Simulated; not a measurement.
**CuCO+ (singlet): one geometry, many settings**

Aim: run CuCO+ (singlet) at one geometry under a spread of methods and options, and see what each costs and gives.

Computed with an electronic-structure code, Gaussian basis. Level: the settings change from run to run.

14 further runs of the same task are left out: 5 that didn't finish, 9 set aside as unsound or not needed.

### Step 1. What is computed

The geometry is a PBE0/def2-TZVP stationary point (not a proven minimum).

3 atoms, charge 1, spin multiplicity 1.

Atoms are counted from 1 here; the program's logs count them from 0.

Bond lengths: Cu1–C2 1.896 Å, C2–O3 1.113 Å. Angles: Cu1–C2–O3 180.0°.

Coordinates:

```xyz
3
charge 1, multiplicity 1
Cu    0.0000    0.0000    1.6350
C     0.0000    0.0000   -0.2612
O     0.0000    0.0000   -1.3738
```

### Step 2. CASSCF(2,3)/STO-3G

File in.yaml:

```yaml
crystal:
  periodic: [false, false, false]
  atoms:
    - {symbol: Cu, position_ang: [0.000000, 0.000000, 1.635000]}
    - {symbol: C, position_ang: [0.000000, 0.000000, -0.261200]}
    - {symbol: O, position_ang: [0.000000, 0.000000, -1.373800]}
basis:
  gaussian: {orbitals: STO-3G}
total_charge: 1
correlation: {active_space: {window: {electrons: 2, orbitals: 3}}}
scf: {lower_state_search: off}
```

Launch:

```sh
dft run in.yaml --threads 1 --pin off --events-out ev --progress --plain --max-ram 2393MiB
```

Output:

```text
Functional definition: HF
  name "HF"
  cite "Fock, Z. Phys. 61, 126 (1930) doi:10.1007/BF01340294"
  parent pbe
  exchange = exact_x
  correlation = 0
these checks for a lower state are left out or cut short: stability, starts, cluster_reference, orbital_swaps, neighbouring_geometries, increment
292 factors; integrals over basis functions are off by at most 5.7e-4 eV
mean field evaluation 1: about -46962.5061 eV, gradient 2.1e2 eV
mean field evaluation 2: about -46962.9917 eV, gradient 2.1e2 eV
mean field evaluation 4: about -46707.0926 eV, gradient 2.5e2 eV
mean field evaluation 8: about -47107.0850 eV, gradient 3.6e1 eV
mean field evaluation 16: about -47111.5310 eV, gradient 1.2e-6 eV
mean field -47111.53096112 eV, -1731.3168294784 hartree, gradient 1.3e-6 eV, S^2 0.000000; 0 other end points of the search recorded, 0 dependent functions left out
reference -47111.53096112 eV, -1731.3168294784 hartree; 21, 21 occupied and 7, 7 virtual orbitals, 292 factors
state -47112.42998505 eV, -1731.3498679987 hartree
Total energy: -47112.42998505 eV, -1731.3498679987 hartree
Checks for a lower state left out: stability, starts, cluster_reference, orbital_swaps, neighbouring_geometries, increment
```

It took 0.21 s on 1 thread of Arm Neoverse V1, shared host.

From the report: 9 determinants; active occupations 1.81, 0.10, 0.10.

### Step 3. HF/STO-3G

in.yaml, as its differences from that of step 2:

```diff
@@ -9,3 +9,4 @@
 total_charge: 1
-correlation: {active_space: {window: {electrons: 2, orbitals: 3}}}
-scf: {lower_state_search: off}
+magnetization: {spin_polarized: true, initial_magnetization: 0}
+hamiltonian: {xc: hf, pseudopotentials: {relativity: scalar}}
+output: {forces: true, orbitals: {seedname: orbitals}}
```

Same command.

Output, cut to the lines that bear on the results:

```text
Functional definition: HF
  name "HF"
  cite "Fock, Z. Phys. 61, 126 (1930) doi:10.1007/BF01340294"
  parent pbe
[...]
292 factors; integrals over basis functions are off by at most 5.7e-4 eV
[...]
mean field -47422.74372465 eV, -1742.7536875906 hartree, gradient 1.9e-9 eV, S^2 2.019108; 11 other end points of the search recorded, 0 dependent functions left out
[...]
reference -47422.74372465 eV, -1742.7536875906 hartree; 21, 21 occupied and 7, 7 virtual orbitals, 292 factors
WARN: the results are in doubt because the forces break the atoms' symmetry
Total energy: -47422.74372465 eV, -1742.7536875906 hartree
Relativity: scalar
Atom 0 at     0.000000     0.000000     1.635000 Å, force     0.000288     0.000000    -1.078901 eV/Å
Atom 1 at     0.000000     0.000000    -0.261200 Å, force    -0.000778    -0.000000     7.028961 eV/Å
Atom 2 at     0.000000     0.000000    -1.373800 Å, force     0.000490     0.000000    -5.950060 eV/Å
Dipole moment:     0.000426    -0.000000    -0.012740 e Å
In doubt: the forces break the atoms' symmetry
```

It took 6.5 s on 1 thread of Arm Neoverse V1, shared host.

From the report: ⟨S²⟩ of the determinant 2.019 (pure singlet: 0.00). The determinant is far from a pure spin state, so its energy mixes those of several spin states (harmless only where they are near-degenerate, as at dissociation). Mind the lines of doubt at the end of the log.

### Step 4. CCSD on UHF/def2-SVP

File in.yaml:

```yaml
crystal:
  periodic: [false, false, false]
  atoms:
    - {symbol: Cu, position_ang: [0.000000, 0.000000, 1.635000]}
    - {symbol: C, position_ang: [0.000000, 0.000000, -0.261200]}
    - {symbol: O, position_ang: [0.000000, 0.000000, -1.373800]}
basis:
  gaussian: {orbitals: def2-SVP}
total_charge: 1
magnetization: {spin_polarized: true, initial_magnetization: 0}
correlation: {method: ccsd, electrons: outside_noble_gas}
```

Same command.

Output, cut to the lines that bear on the results:

```text
Functional definition: HF
  name "HF"
  cite "Fock, Z. Phys. 61, 126 (1930) doi:10.1007/BF01340294"
  parent pbe
[...]
620 factors; integrals over basis functions are off by at most 8.4e-4 eV
[...]
mean field -47650.50182476 eV, -1751.1236433896 hartree, gradient 1.9e-6 eV, S^2 0.000000; 1 other end points of the search recorded, 0 dependent functions left out
determinant -47650.50182476 eV, -1751.1236433896 hartree, with singles and doubles -47665.55959938 eV, -1751.6770064005 hartree
determinant -47647.72399723 eV, -1751.0215601110 hartree, with singles and doubles -47660.96072113 eV, -1751.5080007419 hartree
11 core orbitals not correlated: weight in the atoms' cores, before any rotation towards them, 1.000 or more for the frozen orbitals, at most 0.000 for the correlated occupied ones
reference -47650.50182476 eV, -1751.1236433896 hartree; 10, 10 occupied and 38, 38 virtual orbitals, 620 factors
second order -15.95155630 eV of doubles, -0.00000000 eV of singles
cycle   1  -15.05865038 eV  change   -8.8e-4 eV  update   3.5e-3
[...]
cycle   9  -15.05941298 eV  change    1.1e-5 eV  update   4.6e-6
Total energy: -47665.56123774 eV, -1751.6770666090 hartree
```

Run time: 8.5 s. Hardware: 1 thread of Arm Neoverse V1, shared host.

From the report: ⟨S²⟩ of the determinant 0.000 (pure singlet: 0.00); correlation -15.0594 eV; T1 0.023; largest double amplitude 0.06.

### Step 5. BCCD on RHF/6-31G*

File in.yaml:

```yaml
crystal:
  periodic: [false, false, false]
  atoms:
    - {symbol: Cu, position_ang: [0.000000, 0.000000, 1.635000]}
    - {symbol: C, position_ang: [0.000000, 0.000000, -0.261200]}
    - {symbol: O, position_ang: [0.000000, 0.000000, -1.373800]}
basis:
  gaussian: {orbitals: "6-31G*"}
total_charge: 1
magnetization: {spin_polarized: false}
correlation: {method: bccd, electrons: outside_noble_gas}
output: {forces: true}
```

The command is unchanged.

Output, cut to the lines that bear on the results:

```text
Functional definition: HF
  name "HF"
  cite "Fock, Z. Phys. 61, 126 (1930) doi:10.1007/BF01340294"
  parent pbe
[...]
597 factors; integrals over basis functions are off by at most 9.8e-4 eV
[...]
mean field -47650.91204591 eV, -1751.1387187388 hartree, gradient 3.1e-6 eV, S^2 0.000000; 0 other end points of the search recorded, 0 dependent functions left out
11 core orbitals not correlated: weight in the atoms' cores, before any rotation towards them, 1.000 or more for the frozen orbitals, at most 0.000 for the correlated occupied ones
reference -47650.91204591 eV, -1751.1387187388 hartree; 10, 10 occupied and 45, 45 virtual orbitals, 597 factors
second order -15.54245759 eV of doubles, -0.00000000 eV of singles
cycle   1  -13.53547683 eV  change     2.0e0 eV  update   1.6e-1
[...]
cycle  17  -14.52056215 eV  change    8.6e-6 eV  update   1.7e-6
[...]
Total energy: -47665.43260805 eV, -1751.6723395554 hartree
Atom 0 at     0.000000     0.000000     1.635000 Å, force    -0.000000     0.000000    -0.776390 eV/Å
Atom 1 at     0.000000     0.000000    -0.261200 Å, force    -0.000000     0.000000     2.923014 eV/Å
Atom 2 at     0.000000     0.000000    -1.373800 Å, force     0.000000    -0.000000    -2.146622 eV/Å
Dipole moment:    -0.000000     0.000000     0.593084 e Å
```

Run time: 7 s. Hardware: 1 thread of Arm Neoverse V1, shared host.

From the report: correlation -14.5206 eV; largest double amplitude 0.05.

### Step 6. BCCD(T)/def2-SVP

in.yaml, as its differences from that of step 5:

```diff
@@ -7,6 +7,8 @@
 basis:
-  gaussian: {orbitals: "6-31G*"}
+  gaussian: {orbitals: def2-SVP}
 total_charge: 1
 magnetization: {spin_polarized: false}
-correlation: {method: bccd, electrons: outside_noble_gas}
+hamiltonian: {xc: {name: B3LYP}}
+correlation: {method: bccd_t, electrons: outside_noble_gas}
+accuracy: high
 output: {forces: true}
```

Same command.

Output, cut to the lines that bear on the results:

```text
Functional definition: B3LYP
  name "B3LYP"
  cite "Stephens, Devlin, Chabalowski & Frisch, J. Phys. Chem. 98, 11623 (1994) doi:10.1021/j100096a001"
  cite "Becke, Phys. Rev. A 38, 3098 (1988) doi:10.1103/PhysRevA.38.3098"
  cite "Lee, Yang & Parr, Phys. Rev. B 37, 785 (1988) doi:10.1103/PhysRevB.37.785"
  cite "Vosko, Wilk & Nusair, Can. J. Phys. 58, 1200 (1980) doi:10.1139/p80-159"
[...]
1180 factors; integrals over basis functions are off by at most 4.1e-9 eV
[...]
mean field -47709.51465173 eV, -1753.2923247805 hartree, gradient 1.0e-8 eV, S^2 0.000000; 2 other end points of the search recorded, 0 dependent functions left out
11 core orbitals not correlated: weight in the atoms' cores, before any rotation towards them, 1.000 or more for the frozen orbitals, at most 0.000 for the correlated occupied ones
reference -47649.78930392 eV, -1751.0974587318 hartree; 10, 10 occupied and 38, 38 virtual orbitals, 1180 factors
second order -16.95382236 eV of doubles, -0.70705198 eV of singles
cycle   1  -14.08480660 eV  change     3.4e0 eV  update   2.2e-1
[...]
cycle  25  -15.63940417 eV  change  -8.6e-10 eV  update  5.3e-10
perturbative correction -0.81580155 eV, -0.0299801542 hartree
[...]
Total energy: -47666.24450965 eV, -1751.7021763886 hartree
Atom 0 at     0.000000     0.000000     1.635000 Å, force     0.000000     0.000000     0.867886 eV/Å
Atom 1 at     0.000000     0.000000    -0.261200 Å, force     0.000000     0.000000     1.253798 eV/Å
Atom 2 at     0.000000     0.000000    -1.373800 Å, force    -0.000000     0.000000    -2.121684 eV/Å
Dipole moment:    -0.000000    -0.000000     0.513712 e Å
```

It took 62 s on 1 thread of Arm Neoverse V1, shared host; peak memory 0.32 GiB.

From the report: correlation -16.4552 eV; largest double amplitude 0.06.

### Step 7. All runs side by side

Where basis and cores are those of an earlier RCCSDT(Q)/def2-SVP run (-47666.1859 eV), and the state is the same kind, the miss against it is given. † marks a result that the program doubts.

```
                               level         correlated  functions  energy (eV)  from RCCSDT(Q) (meV)    time
                  CASSCF(2,3)/STO-3G                            28  -47112.4300                        0.21 s
        HF/STO-3G (relativity set) †                            28  -47422.7437                         6.5 s
                CCSD on UHF/def2-SVP  outside noble gas         59  -47665.5612                 624.7   8.5 s
                  BCCD on RHF/6-31G*  outside noble gas         66  -47665.4326                           7 s
BCCD(T)/def2-SVP (on B3LYP orbitals)  outside noble gas         59  -47666.2445                 -58.6    62 s
```

### Step 8. Results

| quantity | value |
| --- | --- |
| runs | 5 |
| quickest | CASSCF(2,3)/STO-3G, 0.21 s |
| slowest | BCCD(T)/def2-SVP (on B3LYP orbitals), 62 s |

Total energies in different bases, with other cores or another treatment of relativity can't be set against each other. BCCD(T)/def2-SVP (on B3LYP orbitals) took 295 times as long as CASSCF(2,3)/STO-3G; the jobs differ in more than the method. Among the correlated runs with a miss given, it spans -59 to +625 meV. Cores frozen from Kohn-Sham orbitals shift the total energy.
